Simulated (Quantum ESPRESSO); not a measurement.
**NbAu2 under changes of volume**

One of the cells (16.687 Å³/atom); the others are scaled copies at fixed shape and fractional positions:

```
Au Nb
1.0
     4.61000    0.00000    0.00000
    -2.30500    3.99238    0.00000
     0.00000    0.00000    2.72000
Au Nb
2 1
Direct
  0.66667 0.33333 0.50000
  0.33333 0.66667 0.50000
  0.00000 0.00000 0.00000
```

| Quantity | Value |
| --- | --- |
| Program | Quantum ESPRESSO 7.5 |
| Functional | LDA |
| Potentials or basis | GBRV 1.5 LDA |
| Cutoff | 612 eV |
| Density cutoff | 4898 eV |
| k mesh | 7 × 7 × 10 |
| Occupations | fermi-dirac, width 0.05 eV |
| Spin | no spin polarisation |

| volume (Å³/atom) | energy over the lowest point (meV/atom) | pressure (GPa) |
| --- | --- | --- |
| 15.686 | 26.78 | 11.8 |
| 16.020 | 7.86 | 6.1 |
| 16.353 | 0.00 | 1.1 |
| 16.687 | 1.94 | -3.3 |
| 17.021 | ? | ? |
| 17.355 | 30.67 | -10.6 |
| 17.688 | 55.57 | -13.6 |

What does the run at 17.021 Å³/atom give?

Energy over the lowest point 12.47 meV/atom; pressure -7.2 GPa.

Worked out: A Birch-Murnaghan fit of order 3 (a polynomial in V^(-2/3)) to the other rows has its minimum at 16.45 Å³/atom with B0 = V·E''(V) = 223 GPa and B' = 5.1 at fixed shape and positions, which overstates the stiffness. It gives 12.48 meV/atom at 17.021 Å³/atom, against the run's 12.47, and -dE/dV = -7.0 GPa, against -7.2.

Energies are extrapolated to zero smearing.

Cost: 7 timed runs behind this (LDA single point; inputs of 3 atoms) took 20 to 22 s of wall time each (median 21 s), on 2 MPI ranks of Arm Neoverse V2. Launch command: `OMP_NUM_THREADS=1 mpirun -n 2 pw.x -nk 2 -in pw.in > pw.out`. The hosts were shared with other jobs.
